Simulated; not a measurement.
# SiO2: lattice vibrations and screening, part 2 of 3

This session takes SiO2 and sets out to relax to small forces and stress, get the zone-centre modes and read the electric field gradients at the nuclei.

DFT LDA, scalar-relativistic, plane waves, PAW. The steps go on from the part before.

### 3 Zone-centre modes

File input.yaml:

```yaml
crystal:
  lattice:
    - [-2.6151727316, 4.7211727683, 4.4424151419]
    - [2.6151727316, -4.7211727683, 4.4424151419]
    - [2.6151727316, 4.7211727683, -4.4424151419]
  atoms:
    - { symbol: Si, position: [0.9263385888, 0.8436673121, 0.0826712767] }
    - { symbol: Si, position: [0.7390039646, 0.1563326879, 0.5826712767] }
    - { symbol: Si, position: [0.0736614112, 0.1563326879, 0.9173287233] }
    - { symbol: Si, position: [0.2609960354, 0.8436673121, 0.4173287233] }
    - { symbol: O, position: [0.1260131596, 0.8760131596, 0.25] }
    - { symbol: O, position: [0.8739868404, 0.1239868404, 0.75] }
    - { symbol: O, position: [0.7887281965, 0.5, 0.7887281965] }
    - { symbol: O, position: [0.2112718035, 0.0, 0.7112718035] }
    - { symbol: O, position: [0.2112718035, 0.5, 0.2112718035] }
    - { symbol: O, position: [0.7887281965, 0.0, 0.2887281965] }
    - { symbol: O, position: [0.0, 0.0, 0.0] }
    - { symbol: O, position: [0.5, 0.0, 0.5] }
basis:
  ecutwfc: 420
kpoints:
  mp_grid: { grid: [6, 6, 6] }
hamiltonian:
  xc: lda
scf:
  occupations: { method: fixed }
output:
  eigenvalues: true
phonons:
  method: dfpt
  dielectric: true
  rigid_motions: translations
```

On the command line:

```bash
> dft run input.yaml --threads 4 --pin off --max-ram 12288MiB --backend cpu --events-out ev --progress --plain --runs-dir out
```

Log:

```text
Warning: RAYON_NUM_THREADS=4 ignored (pool sized by the plan → 4); use --threads N
Engine: dft, x86_64-unknown-linux-gnu
Pseudopotentials: kind: paw
Pseudopotential: Si, paw, valence charge 4, recommended cutoff 420 eV (normal), Si.paw
Pseudopotential: O, paw, valence charge 6, recommended cutoff 420 eV (normal), O.paw
Functional definition: SPW92
  exchange = slater_x
  correlation = pw_c
Crystal: 12 atoms, lattice volume = 219.396 Å³
Basis set: ecut = 420 eV, 4257 PW (Γ), exchange–correlation on 96×96×96 points (8 copies of the dense FFT grid, shifted against one another)
Bands: 44, of which v1, the nominal top of the filled ones, is band 32 counted from 1 (31 counted from 0)
Symmetry: 8 space group operations
k-points: 112 of 216 (irreducible under 1 space group operation, time reversal used)
Non-local potential: Si, projectors of the file, l = 0: 2, l = 1: 2, l = 2: 2
Non-local potential: O, projectors of the file, l = 0: 2, l = 1: 2, l = 2: 1
PAW form: soft (Blöchl's): semilocal exchange-correlation on the pseudo side does not see the compensation charge
PAW frozen core: Si, regenerated for the run's functional, and the local potential with it (the file was generated under x = pbe(κ = 0.804, μ = 0.2195149727645171), c = pbe(β = 0.06672455060314922))
PAW frozen core: O, regenerated for the run's functional, and the local potential with it (the file was generated under x = pbe(κ = 0.804, μ = 0.2195149727645171), c = pbe(β = 0.06672455060314922))
PAW one-centre angular grid: Si, 110 points (default); XC on 64 Gauss nodes
PAW one-centre angular grid: O, 110 points (default); XC on 64 Gauss nodes
Initial density: superposition of atomic densities (neutral atoms: chi_scale 0, normalization atom), corrected by the library's trained network
Initial wavefunctions: pseudopotential atomic-orbital guess
Functional: x = slater, c = lda
SCF iter   1: F=—  HF=-6890.649732 eV  |F-HF|=—  |Δ(HF+E_count)|=         —  Δρ=1.14e-2  dr2=2.52e-1  ethr=1.77e-3  ⟨swp⟩=4.7  Hψ=21031  notcnv=0  defer=1064
preconditioner: auto → Resta (q_TF=auto, 2.222 Å⁻¹)  ε∞=2.5  [insulator: Δε(μ)=5.262 eV  Ē_g=16.208 eV  n_scr=40 (ndim 8)  ℏωp=20.1 eV  f_vac=0.372  ε∞_Penn≈2.5  vacuum switching on, ρ_ref=1.9e-2 e/Å³]
SCF iter   2: F=—  HF=-6890.579146 eV  |F-HF|=—  |Δ(HF+E_count)|=   7.06e-2  Δρ=3.16e-3  dr2=7.02e-3  ethr=3.94e-4  ⟨swp⟩=2.0  Hψ=8770  notcnv=0  defer=1113
SCF iter   3: F=—  HF=-6890.577182 eV  |F-HF|=—  |Δ(HF+E_count)|=   1.96e-3  Δρ=1.30e-3  dr2=2.01e-3  ethr=1.10e-5  ⟨swp⟩=2.3  Hψ=7193  notcnv=0  defer=1119
SCF iter   4: F=—  HF=-6890.576617 eV  |F-HF|=—  |Δ(HF+E_count)|=   5.65e-4  Δρ=4.15e-4  dr2=2.44e-4  ethr=3.14e-6  ⟨swp⟩=2.9  Hψ=7000  notcnv=0  defer=1119
SCF iter   5: F=—  HF=-6890.576550 eV  |F-HF|=—  |Δ(HF+E_count)|=   6.70e-5  Δρ=7.73e-5  dr2=1.34e-5  ethr=3.81e-7  ⟨swp⟩=2.0  Hψ=6585  notcnv=0  defer=1098
SCF iter   6: F=—  HF=-6890.576549 eV  |F-HF|=—  |Δ(HF+E_count)|=   1.34e-6  Δρ=1.15e-5  dr2=2.98e-7  ethr=2.09e-8  ⟨swp⟩=2.0  Hψ=6714  notcnv=0  defer=879
SCF iter   7: F=—  HF=-6890.576567 eV  |F-HF|=—  |Δ(HF+E_count)|=   1.87e-5  Δρ=4.25e-6  dr2=2.90e-8  ethr=4.65e-10  ⟨swp⟩=2.3  Hψ=8009  notcnv=0  defer=745
SCF iter   8: F=—  HF=-6890.576567 eV  |F-HF|=—  |Δ(HF+E_count)|=   3.42e-9  Δρ=1.62e-6  dr2=3.59e-9  ethr=4.52e-11  ⟨swp⟩=2.1  Hψ=7455  notcnv=0  defer=745
SCF iter   9: F=—  HF=-6890.576567 eV  |F-HF|=—  |Δ(HF+E_count)|=  1.26e-10  Δρ=3.69e-7  dr2=1.95e-10  ethr=5.62e-12  ⟨swp⟩=2.0  Hψ=6576  notcnv=0  defer=746
SCF iter  10: F=-6890.576567 eV  HF=-6890.576567 eV  |F-HF|=0.00e0  |Δ(HF+E_count)|=  2.36e-11  Δρ=5.09e-8  dr2=3.59e-12  ethr=1.00e-12  ⟨swp⟩=18.4  Hψ=37100  notcnv=0
SCF 1 converged in 10 iterations: F = -6890.576567 eV  dr2 = 3.59e-12
NSCF: frozen V_eff on 5 k-points
DFPT response loops at Γ: preconditioner auto → none (the input reference at scf.mixing.eps_inf says where Resta's filter doesn't serve); β = 0.50; Broyden in place of MSR1
SCF converged after 10 iterations
Free energy (F): -6890.576567 eV
Harris-Foulkes:  -6890.576567 eV  (|F-HF|=0.00e0)
Internal energy: -6890.576567 eV  (E = F + TS)
E sigma→0 (E₀):  -6890.576567 eV
Fermi energy:    -0.722407 eV
--- Per-component energies (eV) ---
  E_band       = -496.891162
  E_kinetic    = 1604.479204
  E_local      = -6032.061023  (includes V_loc(G=0)·N_el)
  E_nonlocal   = 502.571948
  E_hartree    = 2343.241953
  E_xc         = -802.517314
  E_vxc        = -939.082294  (∫ρ·V_xc dr)
  E_paw        = -3133.352015  (= ΣΔE_a)
  E_vpaw       = -319.304345  (= ΣTr[D̂ρ^β])
  E_aug_tail   = 0.021400  (compensation charges beyond the density's cutoff)
  E_ewald      = -1374.073415
  E_core_change = 1.112695  (= ΣΔE_core)
  E_smearing   = -0.000000  (= −TS)
  E_closure    = 0.000000  (closes the sum)
  Σ components = -6890.576567   (vs F -6890.576567, Δ=0.00e0)
--- Band table (eV; the first three rows and the last of 112) ---
  k-point 0: bands = ["-20.0600", "-19.1123", "-18.6015", "-18.5464", "-17.9712", "-17.9143", "-17.9026", "-17.8889", "-9.7280", "-9.2880", "-8.7240", "-6.6000", "-6.4861", "-6.4246", "-6.4169", "-5.8617", "-4.2344", "-4.0387", "-3.4178", "-3.3817", "-2.8929", "-2.8838", "-2.8531", "-2.8311", "-2.2611", "-2.1964", "-2.1885", "-2.0310", "-1.7581", "-1.4662", "-1.1789", "-0.7224", "4.7024", "7.6457", "7.9735", "8.1495", "8.3608", "8.3842", "8.7294", "9.1062", "9.1139", "9.4587", "9.5417", "9.9063"]
  k-point 1: bands = ["-19.9911", "-19.0656", "-18.8066", "-18.5051", "-17.9633", "-17.9105", "-17.9027", "-17.8916", "-9.7176", "-8.9929", "-8.7901", "-6.6019", "-6.5540", "-6.4639", "-6.3873", "-5.8465", "-4.2211", "-4.0784", "-3.5367", "-3.3190", "-2.9978", "-2.8834", "-2.8669", "-2.7381", "-2.3757", "-2.2466", "-2.2210", "-1.8748", "-1.7804", "-1.6519", "-1.1073", "-0.8854", "5.0155", "7.6363", "8.0670", "8.1581", "8.4589", "8.7580", "8.8335", "8.9768", "9.2326", "9.4037", "9.4999", "10.1169"]
  k-point 2: bands = ["-19.7930", "-19.1400", "-18.9365", "-18.5904", "-17.9436", "-17.9157", "-17.8978", "-17.8975", "-9.5549", "-8.9844", "-8.3493", "-6.9875", "-6.4863", "-6.4839", "-6.2654", "-5.8879", "-4.2166", "-4.1799", "-3.5945", "-3.3150", "-3.1954", "-2.9582", "-2.7959", "-2.5723", "-2.4843", "-2.3435", "-2.1932", "-2.0791", "-1.9714", "-1.4303", "-1.2535", "-1.0570", "5.8383", "7.6301", "8.1427", "8.2028", "8.3851", "8.5068", "9.0269", "9.1906", "9.5990", "9.7032", "9.8226", "9.8273"]
  k-point 111: bands = ["-19.6650", "-19.5948", "-19.1134", "-17.9345", "-17.9267", "-17.9017", "-17.8942", "-17.8904", "-10.7423", "-8.4833", "-7.5785", "-7.5299", "-6.7516", "-6.2504", "-6.0750", "-6.0341", "-4.0774", "-4.0352", "-3.6969", "-3.5881", "-3.1066", "-2.9140", "-2.8186", "-2.6920", "-2.5429", "-2.5009", "-2.3659", "-2.0882", "-1.3189", "-0.9824", "-0.9725", "-0.7401", "6.6348", "6.7420", "6.9721", "7.1214", "7.9172", "8.1662", "8.2664", "9.4404", "9.4435", "9.4853", "10.2186", "10.2450"]
--- Phonons (Γ-DFPT): 12 representative perturbations + reference, on 112 of 216 k-points (Σ response iterations 46) ---
  k mesh reduced under 1 symmetry operation, with k and −k counted as one. Each operation leaves every solved perturbation unchanged. A smaller set is not considered because the run solves the response to a homogeneous field
  ASR residual: 4.320e-5 → 0.000e0 eV/Å²; symmetrization residual: 1.445e-5 eV/Å²
  ASR residual per site (eV/Å²): 1.23e-5 1.23e-5 1.23e-5 1.23e-5 4.32e-5 4.32e-5 3.80e-5 3.80e-5 3.80e-5 3.80e-5 2.06e-5 2.06e-5
  Γ frequencies (cm⁻¹): -56.40 0.00 0.00 0.00 51.59 58.77 146.51 218.61 266.45 270.91 270.92 279.12 317.33 326.60 330.83 369.18 384.97 412.20 414.44 424.50 440.97 613.44 660.75 669.65 775.39 783.55 784.13 791.10 1095.55 1097.06 1109.55 1121.29 1123.45 1200.50 1221.57 1256.45
  ε∞ (high-frequency dielectric tensor):
        1.998657     0.000000    -0.000000
        0.000000     1.938548     0.000000
       -0.000000    -0.000000     1.970177
  softest optical mode at Γ: -56.40 cm⁻¹; the repairs (sum rule, projections) moved no ω² at Γ by more than (3.11 cm⁻¹)²
  Born effective charges Z* (e; rows j = field, columns β = displacement):
    site 0:
         3.41656    0.00000   -0.00000
         0.00000    3.19220   -0.59285
        -0.00000   -0.38585    3.32931
    site 1:
         3.41656   -0.00000   -0.00000
        -0.00000    3.19220    0.59285
        -0.00000    0.38585    3.32931
    site 2:
         3.41656    0.00000   -0.00000
         0.00000    3.19220   -0.59285
        -0.00000   -0.38585    3.32931
    site 3:
         3.41656   -0.00000   -0.00000
        -0.00000    3.19220    0.59285
        -0.00000    0.38585    3.32931
    site 4:
        -1.07471   -0.00000    0.00000
         0.00000   -2.77359    0.00000
         0.00000   -0.00000   -0.99246
    site 5:
        -1.07471   -0.00000    0.00000
        -0.00000   -2.77359    0.00000
         0.00000   -0.00000   -0.99246
    site 6:
        -2.38693   -0.00000   -0.89007
        -0.00000   -1.03762    0.00000
        -0.85016    0.00000   -1.49538
    site 7:
        -2.38693    0.00000    0.89007
         0.00000   -1.03762    0.00000
         0.85016   -0.00000   -1.49538
    site 8:
        -2.38693   -0.00000   -0.89007
         0.00000   -1.03762    0.00000
        -0.85016    0.00000   -1.49538
    site 9:
        -2.38693    0.00000    0.89007
        -0.00000   -1.03762    0.00000
         0.85016   -0.00000   -1.49538
    site 10:
        -0.98457   -0.00000    0.00000
        -0.00000   -1.53557    1.24260
         0.00000    1.08007   -2.67539
    site 11:
        -0.98457    0.00000    0.00000
         0.00000   -1.53557   -1.24260
         0.00000   -1.08007   -2.67539
  Z* charge neutrality: 1.030e-4 e pre-enforcement
  k-mesh period / interband length: 31.4 Å / 1.03 Å = 30.57 at k = (0.0000, 0.0000, 0.0000), direct gap 5.425 eV — 14 or more, which is no proof of convergence
  optical modes at Γ without the LO–TO term, one row a degenerate level:
      ω (cm⁻¹)  modes    IR ((D/Å)²/amu)
        -56.40      1             0.0087
         51.59      1             0.0000
         58.77      1             0.0000
        146.51      1             0.0000
        218.61      1             0.0016
        266.45      1             0.2119
        270.91      1             0.2060
        270.92      1             0.0000
        279.12      1             0.0000
        317.33      1             0.0000
        326.60      1             0.0000
        330.83      1             0.1816
        369.18      1             0.0000
        384.97      1             9.2584
        412.20      1            17.2244
        414.44      1            14.3108
        424.50      1             0.0000
        440.97      1             0.0000
        613.44      1             7.5123
        660.75      1             0.0000
        669.65      1             1.1980
        775.39      1             0.0000
        783.55      1             0.0000
        784.13      1             0.0000
        791.10      1             0.0000
       1095.55      1             0.0000
       1097.06      1            64.4697
       1109.55      1             0.0000
       1121.29      1            57.2823
       1123.45      1            60.1409
       1200.50      1             0.0000
       1221.57      1             4.9933
       1256.45      1             0.0292
  optical modes at Γ + LO–TO along q̂ = [1.0000, 0.0000, 0.0000]:
      ω (cm⁻¹)  modes    IR ((D/Å)²/amu)
        -56.19      1             0.0028
         51.59      1             0.0000
         58.77      1             0.0000
        146.51      1             0.0000
        218.61      1             0.0016
        267.35      1             0.0467
        270.91      1             0.2060
        270.92      1             0.0000
        279.12      1             0.0000
        317.33      1             0.0000
        326.60      1             0.0000
        330.83      1             0.1816
        369.18      1             0.0000
        384.97      1             9.2584
        414.44      1            14.3108
        424.50      1             0.0000
        440.97      1             0.0000
        483.25      1             9.7584
        613.44      1             7.5123
        660.75      1             0.0000
        669.65      1             1.1980
        775.39      1             0.0000
        783.55      1             0.0000
        784.13      1             0.0000
        791.10      1             0.0000
       1095.55      1             0.0000
       1109.55      1             0.0000
       1121.29      1            57.2823
       1123.45      1            60.1409
       1200.50      1             0.0000
       1221.57      1             4.9933
       1240.10      1            72.1068
       1256.45      1             0.0292
  optical modes at Γ + LO–TO along q̂ = [0.0000, 1.0000, 0.0000]:
      ω (cm⁻¹)  modes    IR ((D/Å)²/amu)
        -56.40      1             0.0087
         51.59      1             0.0000
         58.77      1             0.0000
        146.51      1             0.0000
        218.61      1             0.0016
        266.45      1             0.2119
        270.92      1             0.0000
        271.87      1             0.0518
        279.12      1             0.0000
        317.33      1             0.0000
        326.60      1             0.0000
        330.83      1             0.1816
        369.18      1             0.0000
        412.20      1            17.2244
        414.44      1            14.3108
        424.50      1             0.0000
        424.54      1             4.2831
        440.97      1             0.0000
        639.42      1             5.4401
        660.75      1             0.0000
        669.65      1             1.1980
        775.39      1             0.0000
        783.55      1             0.0000
        784.13      1             0.0000
        791.10      1             0.0000
       1095.55      1             0.0000
       1097.06      1            64.4697
       1109.55      1             0.0000
       1123.45      1            60.1409
       1200.50      1             0.0000
       1221.57      1             4.9933
       1249.72      1            54.4356
       1257.62      1            10.0777
  optical modes at Γ + LO–TO along q̂ = [0.0000, 0.0000, 1.0000]:
      ω (cm⁻¹)  modes    IR ((D/Å)²/amu)
        -56.40      1             0.0087
         51.59      1             0.0000
         58.77      1             0.0000
        146.51      1             0.0000
        218.62      1             0.0005
        266.45      1             0.2119
        270.91      1             0.2060
        270.92      1             0.0000
        279.12      1             0.0000
        317.33      1             0.0000
        326.60      1             0.0000
        331.38      1             0.0306
        369.18      1             0.0000
        384.97      1             9.2584
        412.20      1            17.2244
        424.50      1             0.0000
        440.97      1             0.0000
        474.43      1             8.0067
        613.44      1             7.5123
        660.75      1             0.0000
        673.52      1             0.9199
        775.39      1             0.0000
        783.55      1             0.0000
        784.13      1             0.0000
        791.10      1             0.0000
       1095.55      1             0.0000
       1097.06      1            64.4697
       1109.55      1             0.0000
       1121.29      1            57.2823
       1200.50      1             0.0000
       1205.21      1             8.4917
       1256.45      1             0.0292
       1281.32      1            63.3768
```

Run time: 19 min. Hardware: 4 threads of Intel Xeon at 2.50GHz (Skylake/Cascade Lake), shared host; peak memory 4.1 GiB.

The optical modes at Γ, the three translations left out and without the macroscopic field of LO modes (i: imaginary):

| cm⁻¹ | modes | IR intensity ((D/Å)²/amu) |
| --- | --- | --- |
| 56i | 1 | 0.01 |
| 52 | 1 | 0.00 |
| 59 | 1 | 0.00 |
| 147 | 1 | 0.00 |
| 219 | 1 | 0.00 |
| 266 | 1 | 0.21 |
| 271 | 1 | 0.21 |
| 271 | 1 | 0.00 |
| 279 | 1 | 0.00 |
| 317 | 1 | 0.00 |
| 327 | 1 | 0.00 |
| 331 | 1 | 0.18 |
| 369 | 1 | 0.00 |
| 385 | 1 | 9.26 |
| 412 | 1 | 17.22 |
| 414 | 1 | 14.31 |
| 424 | 1 | 0.00 |
| 441 | 1 | 0.00 |
| 613 | 1 | 7.51 |
| 661 | 1 | 0.00 |
| 670 | 1 | 1.20 |
| 775 | 1 | 0.00 |
| 784 | 1 | 0.00 |
| 784 | 1 | 0.00 |
| 791 | 1 | 0.00 |
| 1096 | 1 | 0.00 |
| 1097 | 1 | 64.47 |
| 1110 | 1 | 0.00 |
| 1121 | 1 | 57.28 |
| 1123 | 1 | 60.14 |
| 1200 | 1 | 0.00 |
| 1222 | 1 | 4.99 |
| 1256 | 1 | 0.03 |

Diagonal Born charges in e, distinct sites:

| atom | Z*xx | Z*yy | Z*zz | mean |
| --- | --- | --- | --- | --- |
| Si1 | 3.42 | 3.19 | 3.33 | 3.31 |
| O5 | -1.07 | -2.77 | -0.99 | -1.61 |
| O7 | -2.39 | -1.04 | -1.50 | -1.64 |
| O11 | -0.98 | -1.54 | -2.68 | -1.73 |

(Continued in part 3 of 3.)
